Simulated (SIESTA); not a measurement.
**IrRu under changes of volume**

One of the cells (13.654 Å³/atom); the others are scaled copies at fixed shape and fractional positions:

```
Ir Ru
1.0
     1.33909    0.77313    4.39608
    -1.33909    0.77313    4.39608
     0.00000   -1.54625    4.39608
Ir Ru
1 1
Cartesian
  0.0000 0.0000 0.0000
  0.0000 0.0000 6.5941
```

The cell comes from a database or a generator and needn't be the stable form of this composition.

```yaml
Program: SIESTA 5.4.2
Functional: LDA
Potentials_or_basis: PseudoDojo 0.4 standard (LDA files)
Basis: DZP (energy shift 0.003 Ry; two zetas on semicore shells)
Grid_cutoff: 800 Ry
Energy_shift: 0.003 Ry
k_mesh: 11 × 11 × 11
Occupations: fermi-dirac, width 0.05 eV
Spin: no spin polarisation
```

```csv
volume (Å³/atom),energy over the lowest point (meV/atom),pressure (GPa)
13.096,?,?
13.375,4.99,7.2
13.654,0.00,-1.1
13.932,8.60,-8.4
14.211,29.15,-14.9
```

What does the run at 13.096 Å³/atom give?

Energy over the lowest point 25.31 meV/atom; pressure 16.5 GPa.

Worked out: A Birch-Murnaghan fit of order 2 (a polynomial in V^(-2/3)) to the other rows has its minimum at 13.61 Å³/atom with B0 = V·E''(V) = 382 GPa at fixed shape and positions, which overstates the stiffness. It gives 24.78 meV/atom at 13.096 Å³/atom, against the run's 25.31, and -dE/dV = 16.0 GPa, against 16.5.

Energies are extrapolated to zero smearing.

Caveats: short orbitals over semicore shells can move pressures by several GPa; the basis of atomic orbitals isn't converged, which shifts pressures, moduli and gaps.

Run times: 5 timed runs behind this (LDA single point; inputs of 2 atoms) took 5.6 to 6.8 min of wall time each (median 6.5 min), on one thread of Intel Xeon Platinum 8259CL (Skylake/Cascade Lake). Launch command: `siesta < IrRu.fdf > IrRu.out 2>&1`. The hosts were shared with other jobs, which can slow a run.
